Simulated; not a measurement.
# The cluster TiH2O3: a spread of methods and bases

How do the results and run time of the cluster TiH2O3 respond when the settings are drawn wide?

The runs use an electronic-structure code, Gaussian basis; the settings change from run to run.

### Step 1. The geometry

An earlier PBE0-D4/def2-SVP relaxation fixed the geometry.

6 atoms, charge 0, spin multiplicity 1.

Atoms are counted from 1 here; the program's logs count them from 0.

Bond lengths: Ti1–O2 1.776 Å, Ti1–O3 1.776 Å, Ti1–O4 1.772 Å, Ti1–H6 1.707 Å, O2–O3 1.437 Å, O4–H5 0.961 Å. Angles: O2–Ti1–O3 47.8°, O2–Ti1–O4 122.4°, O2–Ti1–H6 116.9°, O3–Ti1–O4 122.3°, O3–Ti1–H6 116.9°, O4–Ti1–H6 114.5°, Ti1–O2–O3 66.1°, Ti1–O3–O2 66.1°, Ti1–O4–H5 142.0°.

Geometry (Å):

```xyz
6
H2O3Ti
Ti    0.3269    0.2208    0.0371
O    -0.2314    0.8664   -1.5198
O    -0.8085    1.5214   -0.3777
O    -0.2141   -1.3456    0.6640
H    -0.9578   -1.9541    0.6426
H     1.8848    0.6912    0.5539
```

### Step 2. revPBE/aug-cc-pVDZ

Set apart from the defaults: charge +1, multiplicity 2, coordinates scaled by 1.05, a grid of angular degree 11, D3(BJ) with three-body dispersion, relativity set to none.

File in.yaml:

```yaml
crystal:
  periodic: [false, false, false]
  atoms:
    - {symbol: Ti, position_ang: [0.343275, 0.231825, 0.038921]}
    - {symbol: O, position_ang: [-0.242963, 0.909761, -1.595805]}
    - {symbol: O, position_ang: [-0.848892, 1.597440, -0.396613]}
    - {symbol: O, position_ang: [-0.224779, -1.412922, 0.697244]}
    - {symbol: H, position_ang: [-1.005673, -2.051845, 0.674710]}
    - {symbol: H, position_ang: [1.979043, 0.725741, 0.581554]}
basis:
  gaussian: {orbitals: aug-cc-pVDZ, final_grid: {core_spheres: 5, valence_spheres: 4, degree: 11}}
total_charge: 1
magnetization: {spin_polarized: true, initial_magnetization: 1}
hamiltonian: {xc: {name: revPBE}, dispersion: d3bjatm, pseudopotentials: {relativity: none}}
scf: {omitted_lower_state_checks: [starts]}
output: {forces: true}
```

Run with:

```
dft run in.yaml --threads 4 --pin off --events-out ev --progress --plain --max-ram 3916MiB
```

Standard output:

```text
Functional definition: revPBE
  name "revPBE"
  cite "Zhang & Yang, Phys. Rev. Lett. 80, 890 (1998) doi:10.1103/PhysRevLett.80.890"
  cite "Perdew, Burke & Ernzerhof, Phys. Rev. Lett. 77, 3865 (1996) doi:10.1103/PhysRevLett.77.3865"
  parameter kappa = 1.245
  parameter beta = 0.06672455060314922
  exchange = pbe_x(kappa = kappa, mu = beta*pi^2/3)
  correlation = pbe_c(beta = beta)
these checks for a lower state are left out or cut short: starts
1169 factors; their error is unknown
mean field evaluation 1: about -29243.9287 eV, gradient 8.6e1 eV
mean field evaluation 2: about -28420.4813 eV, gradient 3.9e2 eV
mean field evaluation 4: about -29220.1306 eV, gradient 1.2e2 eV
mean field evaluation 8: about -29275.9167 eV, gradient 1.2e0 eV
mean field evaluation 16: about -29276.6355 eV, gradient 1.0e-2 eV
mean field -29276.63554167 eV, -1075.8965117401 hartree, gradient 6.5e-6 eV, S^2 0.761930; 0 other end points of the search recorded, 0 dependent functions left out
the calculation of the forces begins
reference -29276.63561615 eV, -1075.8965144773 hartree; 24, 23 occupied and 122, 123 virtual orbitals, 1169 factors
Total energy: -29276.84414833 eV, -1075.9041778934 hartree
Atom 0 at     0.343275     0.231825     0.038921 Å, force     0.626092    -2.556017     2.517109 eV/Å
Atom 1 at    -0.242963     0.909761    -1.595805 Å, force    -1.623818     2.082573     1.768201 eV/Å
Atom 2 at    -0.848892     1.597440    -0.396613 Å, force     0.867503    -1.280250    -3.016800 eV/Å
Atom 3 at    -0.224779    -1.412922     0.697244 Å, force    -0.054561     1.260534    -0.854790 eV/Å
Atom 4 at    -1.005673    -2.051845     0.674710 Å, force     0.787052     0.776389    -0.015271 eV/Å
Atom 5 at     1.979043     0.725741     0.581554 Å, force    -0.602268    -0.283228    -0.398449 eV/Å
Dipole moment:    -0.026875    -0.290756     0.196794 e Å
Checks for a lower state left out: starts
```

Run time: 3.3 s. Hardware: 4 threads of Arm Neoverse V2, shared host.

Largest force 3.642 eV/Å, ⟨S²⟩ 0.762.

### Step 3. LC-wPBE/def2-SVP

Options: multiplicity 3, atoms shaken by 0.15 Å, a grid of angular degree 11.

File in.yaml:

```yaml
crystal:
  periodic: [false, false, false]
  atoms:
    - {symbol: Ti, position_ang: [0.183802, 0.279087, 0.128270]}
    - {symbol: O, position_ang: [-0.406754, 0.872431, -1.548390]}
    - {symbol: O, position_ang: [-0.807246, 1.445413, -0.320318]}
    - {symbol: O, position_ang: [-0.214932, -1.437242, 0.839262]}
    - {symbol: H, position_ang: [-0.901328, -1.992062, 0.660471]}
    - {symbol: H, position_ang: [1.822905, 0.624611, 0.491369]}
basis:
  gaussian: {orbitals: def2-SVP, final_grid: {core_spheres: 5, valence_spheres: 4, degree: 11}}
magnetization: {spin_polarized: true, initial_magnetization: 2}
hamiltonian: {xc: {name: LC-wPBE}}
scf: {omitted_lower_state_checks: [starts]}
```

Same command.

Standard output, cut to the lines that bear on the results:

```text
Functional definition: LC-wPBE
  name "LC-wPBE"
  cite "Vydrov & Scuseria, J. Chem. Phys. 125, 234109 (2006) doi:10.1063/1.2409292"
  cite "Heyd & Scuseria, J. Chem. Phys. 120, 7274 (2004) doi:10.1063/1.1668634"
  cite "Ernzerhof & Perdew, J. Chem. Phys. 109, 3313 (1998) doi:10.1063/1.476928"
  cite "Perdew, Burke & Ernzerhof, Phys. Rev. Lett. 77, 3865 (1996) doi:10.1103/PhysRevLett.77.3865"
  parent pbe
[...]
925 factors; their error is unknown
223 factors; integrals over basis functions are off by at most 1.7e-5 eV
[...]
mean field -29268.32208599 eV, -1075.5909978788 hartree, gradient 2.0e-5 eV, S^2 2.013067; 0 other end points of the search recorded, 0 dependent functions left out
reference -29268.32208600 eV, -1075.5909978794 hartree; 25, 23 occupied and 58, 60 virtual orbitals, 925 factors
Total energy: -29268.32208600 eV, -1075.5909978794 hartree
Checks for a lower state left out: starts
```

Wall time 1.4 s (4 threads of Arm Neoverse V2, shared host).

⟨S²⟩ 2.013.

### Step 4. PBE/STO-3G

This run has charge -1, multiplicity 2, D3(BJ) with three-body dispersion.

File in.yaml:

```yaml
crystal:
  periodic: [false, false, false]
  atoms:
    - {symbol: Ti, position_ang: [0.326929, 0.220786, 0.037067]}
    - {symbol: O, position_ang: [-0.231393, 0.866439, -1.519814]}
    - {symbol: O, position_ang: [-0.808469, 1.521371, -0.377727]}
    - {symbol: O, position_ang: [-0.214075, -1.345640, 0.664042]}
    - {symbol: H, position_ang: [-0.957784, -1.954138, 0.642581]}
    - {symbol: H, position_ang: [1.884803, 0.691182, 0.553861]}
basis:
  gaussian: {orbitals: STO-3G}
total_charge: -1
magnetization: {spin_polarized: true, initial_magnetization: 1}
hamiltonian: {xc: {name: PBE}, dispersion: d3bjatm}
scf: {omitted_lower_state_checks: [starts]}
```

Same command.

Standard output:

```text
Functional definition: PBE
  name "PBE"
  cite "Perdew, Burke & Ernzerhof, Phys. Rev. Lett. 77, 3865 (1996) doi:10.1103/PhysRevLett.77.3865"
  parent pbe
  parameter kappa = 0.804
  parameter beta = 0.06672455060314922
  exchange = pbe_x(kappa = kappa, mu = beta*pi^2/3)
  correlation = pbe_c(beta = beta)
these checks for a lower state are left out or cut short: starts
495 factors; integrals over basis functions are off by at most 2.6e-4 eV
mean field evaluation 1: about -28946.9521 eV, gradient 2.5e1 eV
mean field evaluation 2: about -28924.9615 eV, gradient 5.0e1 eV
mean field evaluation 4: about -28948.6432 eV, gradient 1.9e1 eV
mean field evaluation 8: about -28950.7446 eV, gradient 2.8e-1 eV
mean field evaluation 16: about -28950.6826 eV, gradient 1.7e-4 eV
mean field -28950.68257185 eV, -1063.9179610380 hartree, gradient 1.8e-5 eV, S^2 0.754085; 0 other end points of the search recorded, 0 dependent functions left out
reference -28950.68259196 eV, -1063.9179617772 hartree; 25, 24 occupied and 10, 11 virtual orbitals, 495 factors
Total energy: -28950.77146773 eV, -1063.9212279013 hartree
Checks for a lower state left out: starts
```

Wall time 0.5 s (4 threads of Arm Neoverse V2, shared host).

⟨S²⟩ 0.754.

### Step 5. wPBEh/6-31G

This run has unrestricted orbitals, a grid of angular degree 11, relativity set to none.

Edit in.yaml of step 4 so:

```diff
@@ -10,6 +10,6 @@
 basis:
-  gaussian: {orbitals: STO-3G}
-total_charge: -1
-magnetization: {spin_polarized: true, initial_magnetization: 1}
-hamiltonian: {xc: {name: PBE}, dispersion: d3bjatm}
+  gaussian: {orbitals: 6-31G, final_grid: {core_spheres: 5, valence_spheres: 4, degree: 11}}
+magnetization: {spin_polarized: true, initial_magnetization: 0}
+hamiltonian: {xc: {name: wPBEh}, pseudopotentials: {relativity: none}}
 scf: {omitted_lower_state_checks: [starts]}
+output: {forces: true}
```

Launched as before.

Standard output, cut to the lines that bear on the results:

```text
Functional definition: wPBEh
  name "wPBEh"
  cite "Heyd, Scuseria & Ernzerhof, J. Chem. Phys. 118, 8207 (2003) doi:10.1063/1.1564060"
  cite "Krukau, Vydrov, Izmaylov & Scuseria, J. Chem. Phys. 125, 224106 (2006) doi:10.1063/1.2404663"
  cite "Heyd & Scuseria, J. Chem. Phys. 120, 7274 (2004) doi:10.1063/1.1668634"
  cite "Ernzerhof & Perdew, J. Chem. Phys. 109, 3313 (1998) doi:10.1063/1.476928"
  cite "Perdew, Burke & Ernzerhof, Phys. Rev. Lett. 77, 3865 (1996) doi:10.1103/PhysRevLett.77.3865"
  parent pbe
[...]
696 factors; integrals over basis functions are off by at most 4.1e-4 eV
81 factors; integrals over basis functions are off by at most 4.7e-6 eV
[...]
mean field -29274.12863964 eV, -1075.8043847897 hartree, gradient 7.4e-5 eV, S^2 0.000000; 0 other end points of the search recorded, 0 dependent functions left out
[...]
reference -29274.12871797 eV, -1075.8043876684 hartree; 24, 24 occupied and 36, 36 virtual orbitals, 696 factors
Total energy: -29274.12871797 eV, -1075.8043876684 hartree
Atom 0 at     0.326929     0.220786     0.037067 Å, force     1.561925    -1.263100     1.520763 eV/Å
Atom 1 at    -0.231393     0.866439    -1.519814 Å, force     0.759326    -0.822893    -3.639236 eV/Å
Atom 2 at    -0.808469     1.521371    -0.377727 Å, force    -2.099825     2.429529     2.035524 eV/Å
Atom 3 at    -0.214075    -1.345640     0.664042 Å, force    -0.163214    -0.038523    -0.059390 eV/Å
Atom 4 at    -0.957784    -1.954138     0.642581 Å, force    -0.117035    -0.369559     0.150775 eV/Å
Atom 5 at     1.884803     0.691182     0.553861 Å, force     0.058823     0.064546    -0.008436 eV/Å
Dipole moment:    -0.174272    -0.597381     0.256393 e Å
Checks for a lower state left out: starts
```

It took 0.9 s on 4 threads of Arm Neoverse V2, shared host.

Largest force 3.808 eV/Å, dipole 3.23 D, ⟨S²⟩ 0.000.

### Step 6. The runs in one table

```tsv
level	charge	multiplicity	geometry	functions	energy (eV)	time
revPBE/aug-cc-pVDZ	1	2	scaled	146	-29276.844	3.3 s
LC-wPBE/def2-SVP	0	3	shaken	83	-29268.322	1.4 s
PBE/STO-3G	-1	2	relaxed	35	-28950.771	0.5 s
wPBEh/6-31G	0	1	relaxed	60	-29274.129	0.9 s
```

### Step 7. What came out

| quantity | value |
| --- | --- |
| runs | 4 |
| quickest | PBE/STO-3G, 0.5 s |
| slowest | revPBE/aug-cc-pVDZ, 3.3 s |

In words: The runs differ in state or geometry as well as level, so their energies can't be set against each other. Run time spans a factor of 7, from PBE/STO-3G to revPBE/aug-cc-pVDZ. The jobs differ in tasks and options as well as level. At the PBE0-D4/def2-SVP geometry and in the same state, the sound runs without point charges leave forces up to 3.81 eV/Å (wPBEh/6-31G).
